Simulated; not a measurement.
**Zn: response to strain**

Zn is deformed so: equal xx and yy strain of +1 %. What stress and forces result, by LAPW, PAW and all-electron datasets made for the crystal?

Computed with an electronic-structure code (DFT PBE, scalar-relativistic, unless a step's input says otherwise).

**1. The system as given**

Symmetry: P6_3/mmc, No. 194, hexagonal system. The conventional cell has a = 2.665 Å, b = 2.665 Å, c = 4.947 Å, α = 90.00°, β = 90.00°, γ = 120.00°. Around Zn (site symmetry -6m2) lie 12 Zn at 2.66 to 2.91 Å.

Structure file:

```cif
data_structure
_symmetry_space_group_name_H-M 'P6_3/mmc'
_symmetry_Int_Tables_number 194
_cell_length_a 2.6648
_cell_length_b 2.6648
_cell_length_c 4.9467
_cell_angle_alpha 90.000
_cell_angle_beta 90.000
_cell_angle_gamma 120.000
_cell_volume 30.42
loop_
_atom_site_label
_atom_site_type_symbol
_atom_site_symmetry_multiplicity
_atom_site_Wyckoff_symbol
_atom_site_fract_x
_atom_site_fract_y
_atom_site_fract_z
_atom_site_occupancy
Zn1 Zn 2 c 0.33333 0.66667 0.25000 1
```

The file gives the conventional cell by its symmetry; the runs use the cell typed in the input.

Atoms are numbered in the order of the input: Zn1, Zn2.

**2. The deformed structure**

Space group P6_3/mmc before, P6_3/mmc after.

**3. Full-potential LAPW**

Contents of input.yaml:

```yaml
crystal:
  lattice:
    - [2.6914460337, 0.0, 0.0]
    - [-1.3457230169, 2.3308606381, 0.0]
    - [0.0, 0.0, 4.9467]
  atoms:
    - { symbol: Zn, position: [0.3333333333, 0.6666666667, 0.25] }
    - { symbol: Zn, position: [0.6666666667, 0.3333333333, 0.75] }
kpoints:
  mp_grid: { grid: [18, 18, 8] }
  band_path:
    path:
      - [0.0, 0.0, 0.0]
      - [0.5, 0.0, 0.0]
      - [0.3333333333, 0.3333333333, 0.0]
      - [0.0, 0.0, 0.0]
      - [0.0, 0.0, 0.5]
      - [0.5, 0.0, 0.5]
      - [0.3333333333, 0.3333333333, 0.5]
      - [0.0, 0.0, 0.5]
      - [0.5, 0.0, 0.5]
    npoints: 5
scf:
  occupations: { method: fermi_dirac, width: 0.03 }
hamiltonian:
  xc: pbe
  pseudopotentials: { kind: all_electron, lapw: { basis_error: 0.00025 } }
output:
  forces: true
  stress: true
  eigenvalues: true
```

Run with:

```console
$ dft run input.yaml --threads 1 --pin off --max-ram 3072MiB --backend cpu --events-out ev --progress --plain --runs-dir out
```

The program printed, shortened:

```text
LAPW: plane waves up to 8.881 Å⁻¹, error target 2.5e-4 eV per atom; small_component_spin mean_spin; Zn in spheres of 1.346 Å, 20 of its electrons in bands, Dirac shells []
[...]
Pseudopotentials: kind: all_electron
Pseudopotential: Zn, LAPW, valence charge 20, Koelling and Harmon's equation, gaussian nucleus
Functional definition: PBE
[...]
Crystal: 2 atoms, lattice volume = 31.033 Å³
Basis set: ecut = 300.4865096088471 eV, 361 PW (Γ), exchange–correlation at level 2
Bands: 24, of which v1, the nominal top of the filled ones, is band 20 counted from 1 (19 counted from 0)
Symmetry: 24 space group operations
Space group: P63/mmc (ITA 194), of the structure as read, at distance tolerance 3.1e-5 Å
k-points: 185 of 2592
[...]
SCF iter   1: F=—  HF=-97746.245439 eV  |F-HF|=—  |Δ(HF+E_count)|=         —  Δρ=1.85e-2  dr2=6.36e-2  ethr=1.58e-4  ⟨swp⟩=3.0  Hψ=29732  notcnv=0
[...]
SCF iter   8: F=-97746.037516 eV  HF=-97746.037516 eV  |F-HF|=1.18e-8  |Δ(HF+E_count)|=   1.44e-8  Δρ=5.59e-6  dr2=1.08e-8  ethr=5.36e-10  ⟨swp⟩=2.0  Hψ=12786  notcnv=0
[...]
NSCF: frozen V_eff on 41 k-points
SCF converged after 8 iterations
Free energy (F): -97746.037516 eV
[...]
E sigma→0 (E₀):  -97746.036651 eV
Entropy (-TS):   -0.001732 eV (-0.866 meV/atom)
Fermi energy:    13.670370 eV
[...]
--- Forces (eV/Å), atoms counted from 1 ---
  atom   1  Zn    -0.00000000     0.00000000     0.00000000
  atom   2  Zn     0.00000000    -0.00000000     0.00000000
[...]
--- Stress (GPa, compression-positive) ---
       -2.336892      -0.000000       0.000000
       -0.000000      -2.336892       0.000000
        0.000000       0.000000      -0.719863
  P = ⅓ Tr σ = -1.7979 GPa (-17.979 kbar)
--- Band table (eV; the first three rows and the last of 185) ---
  k-point 0: bands = ["-112.9809", "-112.9801", "-67.1450", "-67.1334", "-67.1219", "-67.1219", "-67.1206", "-67.1206", "3.2854", "5.0586", "5.7282", "5.9373", "5.9373", "5.9878", "5.9878", "6.2899", "6.2899", "6.5011", "6.5011", "10.0376", "10.5964", "27.2249", "30.4230", "30.4230"]
[...]
```

It took 29 s on 1 thread of Intel Xeon Platinum 8488C (Sapphire Rapids), shared host; peak memory 0.64 GiB.

Result: pressure -1.80 GPa; no gap.

**4. PAW with frozen cores**

Contents of input.yaml:

```yaml
crystal:
  lattice:
    - [2.6914460337, 0.0, 0.0]
    - [-1.3457230169, 2.3308606381, 0.0]
    - [0.0, 0.0, 4.9467]
  atoms:
    - { symbol: Zn, position: [0.3333333333, 0.6666666667, 0.25] }
    - { symbol: Zn, position: [0.6666666667, 0.3333333333, 0.75] }
kpoints:
  mp_grid: { grid: [18, 18, 8] }
scf:
  occupations: { method: fermi_dirac, width: 0.03 }
hamiltonian:
  xc: pbe
  pseudopotentials: { kind: paw }
output:
  forces: true
  stress: true
  eigenvalues: true
  efg: { contact_densities: true }
```

Run with:

```console
$ dft run input.yaml --threads 1 --pin off --max-ram 3072MiB --backend cpu --events-out ev --progress --plain --runs-dir out
```

The program printed, shortened:

```text
[...]
Pseudopotentials: kind: paw
Pseudopotential: Zn, paw, valence charge 12, recommended cutoff 420 eV (normal)
[... 1 set-up line as earlier in the session ...]
[...]
Crystal: 2 atoms, lattice volume = 31.033 Å³
Basis set: ecut = 420 eV, 635 PW (Γ), exchange–correlation on 36×36×72 points (8 copies of the dense FFT grid, shifted against one another)
Bands: 16, of which v1, the nominal top of the filled ones, is band 12 counted from 1 (11 counted from 0)
[... 2 set-up lines as earlier in the session ...]
k-points: 185 of 2592
[...]
SCF iter   1: F=—  HF=-6638.054354 eV  |F-HF|=—  |Δ(HF+E_count)|=         —  Δρ=1.28e-3  dr2=3.22e-4  ethr=1.77e-3  ⟨swp⟩=5.2  Hψ=14707  notcnv=0
[...]
--- Forces (eV/Å), atoms counted from 1 ---
  atom   1  Zn    -0.00000000     0.00000000     0.00000000
  atom   2  Zn     0.00000000    -0.00000000     0.00000000
[...]
--- Stress (GPa, compression-positive) ---
       -2.358710       0.000000       0.000000
       -0.000000      -2.358710       0.000000
        0.000000       0.000000      -0.702886
  P = ⅓ Tr σ = -1.8068 GPa (-18.068 kbar)
--- PAW observables at the nuclei: V_zz in 10²¹ V/m², potentials from the cell's mean, atoms counted from 1 ---
  atom   1  Zn V_zz =    +3.185704   η = 0.0000   by run symmetry: allowed
            electrostatic potential = -3946.015473 V   contact ρ = 166617.563531 e/Å³
  atom   2  Zn V_zz =    +3.185704   η = 0.0000   by run symmetry: allowed
            electrostatic potential = -3946.015473 V   contact ρ = 166617.563531 e/Å³
--- Band table (eV; the first three rows and the last of 185) ---
  k-point 0: bands = ["0.5077", "2.2743", "2.9410", "3.1505", "3.1505", "3.2009", "3.2009", "3.5024", "3.5024", "3.7133", "3.7133", "7.2582", "7.8179", "24.4387", "27.6400", "27.6400"]
[...]
```

Run time: 3.7 s. Hardware: 1 thread of Intel Xeon Platinum 8488C (Sapphire Rapids), shared host; peak memory 0.42 GiB.

This run gives: pressure -1.81 GPa; no gap; Vzz Zn1 3.19 (η = 0.00) (10²¹ V/m²).

**5. All-electron PAW on datasets made for the crystal**

Edit input.yaml of step 4 so:

```diff
@@ -14,3 +14,3 @@
   xc: pbe
-  pseudopotentials: { kind: paw }
+  pseudopotentials: { kind: all_electron, datasets: crystal }
 output:
```

Run with:

```console
$ dft run input.yaml --threads 1 --pin off --max-ram 3072MiB --backend cpu --events-out ev --progress --plain --runs-dir out
```

The program printed, shortened:

```text
[...]
[... 1 set-up line as earlier in the session ...]
Pseudopotential: Zn, paw, valence charge 12, recommended cutoff 260 eV (normal), Koelling and Harmon's equation, gaussian nucleus
[... 1 set-up line as earlier in the session ...]
[...]
Crystal: 2 atoms, lattice volume = 31.033 Å³
Basis set: ecut = 260 eV, 313 PW (Γ), exchange–correlation on 30×30×54 points (8 copies of the dense FFT grid, shifted against one another)
Bands: 16, of which v1, the nominal top of the filled ones, is band 12 counted from 1 (11 counted from 0)
[... 2 set-up lines as earlier in the session ...]
k-points: 185 of 2592
[...]
SCF iter   1: F=—  HF=-97746.164254 eV  |F-HF|=—  |Δ(HF+E_count)|=         —  Δρ=4.01e-2  dr2=5.16e-1  ethr=2.34e-3  ⟨swp⟩=3.1  Hψ=15747  notcnv=0
[...]
--- Forces (eV/Å), atoms counted from 1 ---
  atom   1  Zn    -0.00000000     0.00000000     0.00000000
  atom   2  Zn     0.00000000    -0.00000000     0.00000000
[...]
--- Stress (GPa, compression-positive) ---
       -2.333542       0.000000       0.000000
       -0.000000      -2.333542       0.000000
        0.000000       0.000000      -0.719470
  P = ⅓ Tr σ = -1.7955 GPa (-17.955 kbar)
--- PAW observables at the nuclei: V_zz in 10²¹ V/m², potentials from the cell's mean, atoms counted from 1 ---
  atom   1  Zn V_zz =    +3.202412   η = 0.0000   by run symmetry: allowed
            electrostatic potential = -3946.064942 V   contact ρ = 166688.948575 e/Å³
  atom   2  Zn V_zz =    +3.202412   η = 0.0000   by run symmetry: allowed
            electrostatic potential = -3946.064942 V   contact ρ = 166688.948575 e/Å³
--- Band table (eV; the first three rows and the last of 185) ---
  k-point 0: bands = ["3.2854", "5.0587", "5.7283", "5.9374", "5.9374", "5.9879", "5.9879", "6.2900", "6.2900", "6.5012", "6.5012", "10.0376", "10.5964", "27.2248", "30.4230"]
[...]
```

It took 13 s on 1 thread of Intel Xeon Platinum 8488C (Sapphire Rapids), shared host; peak memory 0.56 GiB.

In short: pressure -1.80 GPa; no gap; Vzz Zn1 3.20 (η = 0.00) (10²¹ V/m²).

**6. Side by side**

Stress (GPa, compression positive):

```tsv
method	xx	yy	zz	yz	xz	xy
LAPW	-2.34	-2.34	-0.72	0.00	0.00	0.00
PAW	-2.36	-2.36	-0.70	0.00	0.00	0.00
crystal datasets	-2.33	-2.33	-0.72	0.00	0.00	0.00
```

| method | pressure (GPa) | Vzz Zn1 (10²¹ V/m²) | SCF cycles, all passes |
| --- | --- | --- | --- |
| LAPW | -1.80 | – | 8 |
| PAW | -1.81 | 3.19 | 6 |
| crystal datasets | -1.80 | 3.20 | 8 |

**7. Outcome**

```
                                 quantity                                              value
                                 pressure  LAPW -1.80, PAW -1.81, crystal datasets -1.80 GPa
largest shear or deviatoric stress (LAPW)                                           1.08 GPa
```

The largest part of the stress beyond the pressure is 1.08 GPa in size, in the zz component; the atoms are carried along and not relaxed. No run of the undeformed cell stands beside it, so the pressure holds what the given cell had before the change. PAW: stress within 0.02 GPa of LAPW. Crystal datasets: stress within 0.01 GPa of LAPW.
